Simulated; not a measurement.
# TePdSe (P3m1): further runs

Aim: see how the results for TePdSe move with the level of theory and the settings. Levels: PBEsol, PBEsol+U. Tasks: band structure.

Program: an electronic-structure code. These are calculated values, not measurements. Logs are shortened: lines on timing, memory, paths and dates and some standing lists are left out, and cuts for length are marked.

**1. Starting point**

It takes space group P3m1 (No. 156, trigonal). Conventional cell: a = 3.927 Å, b = 3.927 Å, c = 5.029 Å, α = 90.00°, β = 90.00°, γ = 120.00°. Around Te (site symmetry 3m) lie 3 Pd at 2.66 Å. Pd (site symmetry 3m) has 3 Se at 2.60 Å and 3 Te at 2.66 Å as nearest neighbours. Se (site symmetry 3m) has 3 Pd at 2.60 Å as nearest neighbours.

The cell comes from a database or a generator and needn't be the stable form of this composition.

**2. Band structure, PBEsol**

Contents of input.yaml:

```yaml
crystal:
  lattice:
    - [3.9274424298, 0.0, 0.0]
    - [-1.9637212149, 3.4012649161, 0.0]
    - [0.0, 0.0, 5.02889425]
  atoms:
    - { symbol: Te, position: [0.0, 0.0, 0.73054879] }
    - { symbol: Pd, position: [0.3333333333, 0.6666666667, 0.00891063] }
    - { symbol: Se, position: [0.6666666667, 0.3333333333, 0.26054058] }
hamiltonian:
  xc: pbesol
  pseudopotentials: { kind: paw }
kpoints:
  mp_grid: { grid: [8, 8, 5] }
  band_path:
    path:
      - [[0.0, 0.0, 0.0], [0.5, 0.0, 0.0], [0.3333333333, 0.3333333333, 0.0], [0.0, 0.0, 0.0], [0.0, 0.0, 0.5], [0.5, 0.0, 0.5], [0.3333333333, 0.3333333333, 0.5], [0.0, 0.0, 0.5]]
      - [[0.5, 0.0, 0.5], [0.5, 0.0, 0.0]]
      - [[0.3333333333, 0.3333333333, 0.0], [0.3333333333, 0.3333333333, 0.5]]
    npoints: 14
scf:
  occupations: { method: fermi_dirac, width: 0.05 }
  n_extra_bands: 7
output:
  forces: true
  stress: true
  eigenvalues: true
  fatbands: true
```

Potentials or basis: built-in PAW.

Command:

```console
$ dft run input.yaml --threads 2 --pin off --max-ram 5632MiB --backend cpu --events-out ev --progress --plain --runs-dir out
```

What it wrote:

```text
Warning: RAYON_NUM_THREADS=2 ignored (pool sized by the plan → 2); use --threads N
scf.n_extra_bands = 7 over 25 filled bands (N_el = 50.0): the run solves 32 bands
Engine: dft, x86_64-unknown-linux-gnu
Pseudopotentials: kind: paw
Pseudopotential: Te, paw, valence charge 16, recommended cutoff 420 eV (normal), Te.paw
Pseudopotential: Pd, paw, valence charge 18, recommended cutoff 420 eV (normal), Pd.paw
Pseudopotential: Se, paw, valence charge 16, recommended cutoff 420 eV (normal), Se.paw
Functional definition: PBEsol
  exchange = pbesol_x
  correlation = pbesol_c
Crystal: 3 atoms, lattice volume = 67.177 Å³
Basis set: ecut = 420 eV, 1325 PW (Γ), exchange–correlation on 54×54×72 points (8 copies of the dense FFT grid, shifted against one another)
Bands: 32, of which v1, the nominal top of the filled ones, is band 25 counted from 1 (24 counted from 0)
Symmetry: 6 space group operations
Space group: P3m1 (ITA 156), of the structure as read, at distance tolerance 4.1e-5 Å
k-points: 40 of 320 (time reversal used)
Non-local potential: Te, projectors of the file, l = 0: 2, l = 1: 2, l = 2: 2, l = 3: 2
Non-local potential: Pd, projectors of the file, l = 0: 2, l = 1: 2, l = 2: 2, l = 3: 1
Non-local potential: Se, projectors of the file, l = 0: 2, l = 1: 2, l = 2: 3, l = 3: 1
PAW form: soft (Blöchl's): semilocal exchange-correlation on the pseudo side does not see the compensation charge
PAW frozen core: Te, regenerated for the run's functional, and the local potential with it (the file was generated under x = pbe(κ = 0.804, μ = 0.2195149727645171), c = pbe(β = 0.06672455060314922))
PAW frozen core: Pd, regenerated for the run's functional, and the local potential with it (the file was generated under x = pbe(κ = 0.804, μ = 0.2195149727645171), c = pbe(β = 0.06672455060314922))
PAW frozen core: Se, regenerated for the run's functional, and the local potential with it (the file was generated under x = pbe(κ = 0.804, μ = 0.2195149727645171), c = pbe(β = 0.06672455060314922))
PAW one-centre angular grid: Te, 590 points (default); XC on 64 Gauss nodes
PAW one-centre angular grid: Pd, 590 points (default); XC on 64 Gauss nodes
PAW one-centre angular grid: Se, 590 points (default); XC on 64 Gauss nodes
Initial density: superposition of atomic densities (neutral atoms: chi_scale 0, normalization atom), corrected by the library's trained network
Initial wavefunctions: pseudopotential atomic-orbital guess
Functional: x = pbesol(κ = 0.804, μ = 0.12345679012345678), c = pbesol(β = 0.046)
SCF iter   1: F=—  HF=-19233.419185 eV  |F-HF|=—  |Δ(HF+E_count)|=         —  Δρ=7.03e-3  dr2=4.24e-2  ethr=1.77e-3  ⟨swp⟩=6.4  Hψ=5627  notcnv=0  defer=21
preconditioner: auto → LDOS  [metal: Δε(μ)=0.042 eV  Ē_g=10.441 eV  σ=0.050 eV  W_gap=0.20  n_scr=22 (ndim 8)  ℏωp=21.2 eV  f_vac=0.018  D(μ)=1.55/eV (n_scr^D=8)  β→1.0]
SCF iter   2: F=—  HF=-19233.415312 eV  |F-HF|=—  |Δ(HF+E_count)|=   3.87e-3  Δρ=4.04e-3  dr2=8.92e-3  ethr=8.47e-5  ⟨swp⟩=2.0  Hψ=2788  notcnv=0  defer=51
SCF iter   3: F=—  HF=-19233.412359 eV  |F-HF|=—  |Δ(HF+E_count)|=   2.95e-3  Δρ=8.48e-4  dr2=5.41e-4  ethr=1.78e-5  ⟨swp⟩=2.1  Hψ=2447  notcnv=0  defer=51
SCF iter   4: F=—  HF=-19233.412225 eV  |F-HF|=—  |Δ(HF+E_count)|=   1.35e-4  Δρ=1.80e-4  dr2=3.03e-5  ethr=1.08e-6  ⟨swp⟩=2.0  Hψ=1867  notcnv=0  defer=51
SCF iter   5: F=—  HF=-19233.412219 eV  |F-HF|=—  |Δ(HF+E_count)|=   5.13e-6  Δρ=4.45e-5  dr2=1.15e-6  ethr=6.05e-8  ⟨swp⟩=2.0  Hψ=1866  notcnv=0  defer=51
SCF iter   6: F=—  HF=-19233.412220 eV  |F-HF|=—  |Δ(HF+E_count)|=   6.05e-7  Δρ=1.29e-5  dr2=1.24e-7  ethr=2.00e-10  ⟨swp⟩=10.2  Hψ=6333  notcnv=0
SCF iter   7: F=-19233.412220 eV  HF=-19233.412220 eV  |F-HF|=1.98e-9  |Δ(HF+E_count)|=   2.81e-8  Δρ=3.01e-6  dr2=2.90e-9  ethr=2.00e-10  ⟨swp⟩=4.5  Hψ=4244  notcnv=0
SCF 1 converged in 7 iterations: F = -19233.412220 eV  dr2 = 2.90e-9
NSCF: frozen V_eff on 129 k-points
SCF converged after 7 iterations
Free energy (F): -19233.412220 eV
Harris-Foulkes:  -19233.412220 eV  (|F-HF|=1.98e-9)
Internal energy: -19233.399625 eV  (E = F + TS)
E sigma→0 (E₀):  -19233.405923 eV
Entropy (-TS):   -0.012595 eV (-4.198 meV/atom)
Fermi energy:    12.270335 eV
--- Per-component energies (eV) ---
  E_band       = -827.426241
  E_kinetic    = 811.396001
  E_local      = -5859.399355  (includes V_loc(G=0)·N_el)
  E_nonlocal   = -680.738680
  E_hartree    = 2903.968171
  E_xc         = -394.261101
  E_vxc        = -413.320497  (∫ρ·V_xc dr)
  E_paw        = -10138.001250  (= ΣΔE_a)
  E_vpaw       = -493.300669  (= ΣTr[D̂ρ^β])
  E_aug_tail   = -0.000634  (compensation charges beyond the density's cutoff)
  E_ewald      = -5878.048567
  E_core_change = 1.685790  (= ΣΔE_core)
  E_smearing   = -0.012595  (= −TS)
  E_closure    = -0.000000  (closes the sum)
  Σ components = -19233.412220   (vs F -19233.412220, Δ=0.00e0)
--- Forces (eV/Å), atoms counted from 1 ---
  atom   1  Te     0.00000000     0.00000000     0.02513119
  atom   2  Pd     0.00000000    -0.00000000     0.09714447
  atom   3  Se    -0.00000000    -0.00000000    -0.12225355
  max |Σ_I F_I| component: 2.21e-5 eV/Å
--- Stress (GPa, compression-positive) ---
       -2.867733      -0.000000      -0.000000
        0.000000      -2.867733      -0.000000
       -0.000000      -0.000000      -3.235650
  P = ⅓ Tr σ = -2.9904 GPa (-29.904 kbar)
--- Band table (eV; the first three rows and the last of 40) ---
  k-point 0: bands = ["-72.8160", "-38.5862", "-38.5862", "-38.5210", "-35.8719", "-35.8622", "-35.8622", "-35.8306", "-35.8306", "-25.0627", "-25.0588", "-25.0588", "-25.0428", "-25.0428", "-2.0106", "1.1816", "6.1477", "7.1442", "7.1442", "8.9400", "8.9400", "10.0443", "11.9170", "11.9170", "13.1798", "13.1798", "13.7274", "15.5340", "17.4395", "19.3104", "19.3104", "22.2510"]
  k-point 1: bands = ["-72.8160", "-38.5862", "-38.5862", "-38.5210", "-35.8719", "-35.8622", "-35.8622", "-35.8306", "-35.8306", "-25.0626", "-25.0588", "-25.0588", "-25.0428", "-25.0428", "-1.8484", "0.7414", "6.7573", "7.1787", "7.1787", "8.9277", "8.9277", "10.0459", "11.6135", "11.6135", "12.7999", "13.5865", "13.5865", "16.0218", "18.0856", "19.0363", "19.0363", "21.7237"]
  k-point 2: bands = ["-72.8160", "-38.5862", "-38.5862", "-38.5210", "-35.8718", "-35.8622", "-35.8622", "-35.8306", "-35.8306", "-25.0625", "-25.0589", "-25.0589", "-25.0428", "-25.0428", "-1.4590", "-0.0129", "7.2365", "7.2365", "7.8975", "8.9109", "8.9109", "10.0130", "11.2649", "11.2649", "11.4506", "14.1430", "14.1430", "17.0418", "18.6188", "18.6188", "18.8185", "20.7156"]
  k-point 39: bands = ["-72.8159", "-38.5894", "-38.5884", "-38.5208", "-35.8718", "-35.8625", "-35.8620", "-35.8308", "-35.8306", "-25.0599", "-25.0598", "-25.0592", "-25.0409", "-25.0392", "-0.7049", "0.9386", "6.4872", "6.7811", "7.7541", "8.2919", "8.6313", "9.0111", "9.2441", "9.8254", "10.0913", "13.7967", "14.4811", "18.5011", "19.3490", "20.0658", "20.5010", "21.5746"]
```

bands.tsv:

```text
# k_distance	band_0	band_1	band_2	band_3	band_4	band_5	band_6	band_7	band_8	band_9	band_10	band_11	band_12	band_13	band_14	band_15	band_16	band_17	band_18	band_19	band_20	band_21	band_22	band_23	band_24	band_25	band_26	band_27	band_28	band_29	band_30	band_31
# fermi_ev = 12.270335
[... 147 lines left out ...]
6.876444	-85.086188	-50.859452	-50.859122	-50.791165	-48.142141	-48.132842	-48.132283	-48.101136	-48.100899	-37.330175	-37.330021	-37.329710	-37.310590	-37.310076	-12.955107	-11.305221	-5.696931	-5.487622	-4.511240	-3.833482	-3.719548	-3.648853	-3.075090	-2.466193	-2.383120	1.933471	2.438851	6.861749	6.990827	7.984927	8.194676	9.569996
6.921066	-85.086188	-50.859453	-50.859123	-50.791166	-48.142142	-48.132842	-48.132284	-48.101136	-48.100899	-37.330179	-37.330025	-37.329713	-37.310590	-37.310076	-12.954419	-11.304078	-5.703712	-5.493395	-4.457642	-3.893958	-3.717245	-3.647845	-3.077981	-2.472331	-2.387575	1.969814	2.471308	6.883366	6.949870	7.976522	8.231561	9.606676
```

It took 19 s on 2 threads of AMD EPYC 7R43 (Zen 3), shared host; peak memory 0.46 GiB.

What came out:

```yaml
Free_energy: -19233.4122 eV
Pressure: -3.0 GPa
Largest_force: 0.122 eV/Å
Band_gap_on_the_k_mesh: none (metal or under the smearing width)
```

Forces on the atoms (eV/Å):
```
Te   0.000  0.000  0.025
Pd   0.000  0.000  0.097
Se   0.000  0.000 -0.122
```

Levels at the corners of the path, in eV from the Fermi level:
```
point  band 23  band 24  band 25  band 26  band 27  band 28
    Γ    -0.35    -0.35     0.91     0.91     1.46     3.26
    M    -3.00    -2.83    -2.33     0.19     2.22     4.50
    K    -1.63    -1.59    -1.47    -0.60    -0.17     4.31
    Γ    -0.35    -0.35     0.91     0.91     1.46     3.26
    A    -1.08    -1.06    -1.06     1.97     1.97     5.05
    L    -2.71    -1.91    -0.53     0.31     1.26     4.94
    H    -3.08    -2.47    -2.39     1.97     2.47     6.88
    A    -1.08    -1.06    -1.06     1.97     1.97     5.05
    L    -2.71    -1.91    -0.53     0.31     1.26     4.94
    M    -3.00    -2.83    -2.33     0.19     2.22     4.50
    K    -1.63    -1.59    -1.47    -0.60    -0.17     4.31
    H    -3.08    -2.47    -2.39     1.97     2.47     6.88
```

Caveat: spin-orbit coupling is left out, which moves the levels of the heavy elements; the PAW data sets come from PBE, with cores solved anew for the run's functional, which leaves a small shift of forces and pressure.

**3. Band structure, PBEsol+U**

Edit input.yaml of step 2 so:

```diff
@@ -12,2 +12,3 @@
   pseudopotentials: { kind: paw }
+  hubbard: { sites: [{ species: Pd, l: d, u_eff: 1.0 }] }
 kpoints:
@@ -27,2 +28,2 @@
   eigenvalues: true
-  fatbands: true
+  fatbands: false
```

Potentials or basis: built-in PAW.

Command:

```console
$ dft run input.yaml --threads 2 --pin off --max-ram 5632MiB --backend cpu --events-out ev --progress --plain --runs-dir out
```

It took 15 s on 2 threads of AMD EPYC 7R43 (Zen 3), shared host; peak memory 0.56 GiB.

Results (log left out):

```yaml
Free_energy: -19233.0531 eV
Pressure: -3.0 GPa
Largest_force: 0.089 eV/Å
Band_gap_on_the_k_mesh: none (metal or under the smearing width)
```

Forces in eV/Å, atoms in the order of the input:
```
Te   0.000  0.000  0.000
Pd   0.000  0.000  0.089
Se   0.000  0.000 -0.089
```

Stress tensor (GPa, compression positive):
```
-2.78  0.00  0.00
 0.00 -2.78  0.00
 0.00  0.00 -3.46
```

Levels at the corners of the path, in eV from the Fermi level:
```
point  band 23  band 24  band 25  band 26  band 27  band 28
    Γ    -0.32    -0.32     0.91     0.91     1.48     3.31
    M    -3.02    -2.91    -2.42     0.19     2.23     4.57
    K    -1.68    -1.55    -1.49    -0.63    -0.18     4.38
    Γ    -0.32    -0.32     0.91     0.91     1.48     3.31
    A    -1.11    -1.03    -1.03     1.98     1.98     5.11
    L    -2.92    -1.86    -0.49     0.30     1.27     4.98
    H    -3.36    -2.66    -2.58     1.99     2.49     6.94
    A    -1.11    -1.03    -1.03     1.98     1.98     5.11
    L    -2.92    -1.86    -0.49     0.30     1.27     4.98
    M    -3.02    -2.91    -2.42     0.19     2.23     4.57
    K    -1.68    -1.55    -1.49    -0.63    -0.18     4.38
    H    -3.36    -2.66    -2.58     1.99     2.49     6.94
```

Eigenvalues of the final occupation matrices:
| site | spin | trace | eigenvalues |
| --- | --- | --- | --- |
| site 1 | 1 | 4.58 | 0.81 0.81 0.98 0.98 0.98 |

Caveat: spin-orbit coupling is left out, which moves the levels of the heavy elements; U without spin polarisation on a metal has little footing; the PAW data sets come from PBE, with cores solved anew for the run's functional, which leaves a small shift of forces and pressure.

**4. Band structure, PBEsol+U**

Edit input.yaml of step 3 so:

```diff
@@ -12,3 +12,3 @@
   pseudopotentials: { kind: paw }
-  hubbard: { sites: [{ species: Pd, l: d, u_eff: 1.0 }] }
+  hubbard: { sites: [{ species: Pd, l: d, u_eff: 2.0 }] }
 kpoints:
```

Command:

```console
$ dft run input.yaml --threads 2 --pin off --max-ram 5632MiB --backend cpu --events-out ev --progress --plain --runs-dir out
```

Wall time 21 s (2 threads of AMD EPYC 7R43 (Zen 3), shared host); peak memory 0.56 GiB.

Results (log left out):

```yaml
Free_energy: -19232.7071 eV
Pressure: -3.0 GPa
Largest_force: 0.081 eV/Å
Band_gap_on_the_k_mesh: none (metal or under the smearing width)
```

Forces on the atoms (eV/Å):
```
Te   0.000  0.000 -0.030
Pd   0.000  0.000  0.081
Se   0.000  0.000 -0.051
```

Stress tensor (GPa, compression positive):
```
-2.67  0.00  0.00
 0.00 -2.67  0.00
 0.00  0.00 -3.67
```

Levels at the corners of the path, in eV from the Fermi level:
| point | band 21 | band 22 | band 23 | band 24 | band 25 | band 26 | band 27 | band 28 | band 29 | band 30 |
| --- | --- | --- | --- | --- | --- | --- | --- | --- | --- | --- |
| Γ | -3.88 | -2.57 | -0.29 | -0.29 | 0.90 | 0.90 | 1.51 | 3.37 | 5.28 | 7.15 |
| M | -3.53 | -3.31 | -2.99 | -2.93 | -2.50 | 0.18 | 2.24 | 4.63 | 6.31 | 6.77 |
| K | -4.16 | -3.75 | -1.72 | -1.51 | -1.51 | -0.67 | -0.20 | 4.44 | 7.39 | 8.01 |
| Γ | -3.88 | -2.57 | -0.29 | -0.29 | 0.90 | 0.90 | 1.51 | 3.37 | 5.28 | 7.15 |
| A | -3.92 | -2.23 | -1.13 | -1.00 | -1.00 | 1.98 | 1.98 | 5.17 | 6.41 | 6.41 |
| L | -3.64 | -3.51 | -3.12 | -1.82 | -0.46 | 0.29 | 1.27 | 5.02 | 5.41 | 7.58 |
| H | -3.88 | -3.84 | -3.60 | -2.84 | -2.76 | 2.00 | 2.51 | 7.00 | 7.04 | 8.07 |
| A | -3.92 | -2.23 | -1.13 | -1.00 | -1.00 | 1.98 | 1.98 | 5.17 | 6.41 | 6.41 |
| L | -3.64 | -3.51 | -3.12 | -1.82 | -0.46 | 0.29 | 1.27 | 5.02 | 5.41 | 7.58 |
| M | -3.53 | -3.31 | -2.99 | -2.93 | -2.50 | 0.18 | 2.24 | 4.63 | 6.31 | 6.77 |
| K | -4.16 | -3.75 | -1.72 | -1.51 | -1.51 | -0.67 | -0.20 | 4.44 | 7.39 | 8.01 |
| H | -3.88 | -3.84 | -3.60 | -2.84 | -2.76 | 2.00 | 2.51 | 7.00 | 7.04 | 8.07 |

Eigenvalues of the final occupation matrices:
```csv
site,spin,trace,eigenvalues
site 1,1,4.60,0.82 0.82 0.98 0.99 0.99
```

Caveat: spin-orbit coupling is left out, which moves the levels of the heavy elements; U without spin polarisation on a metal has little footing; the PAW data sets come from PBE, with cores solved anew for the run's functional, which leaves a small shift of forces and pressure.

(Part 1 of 2 ends here.)
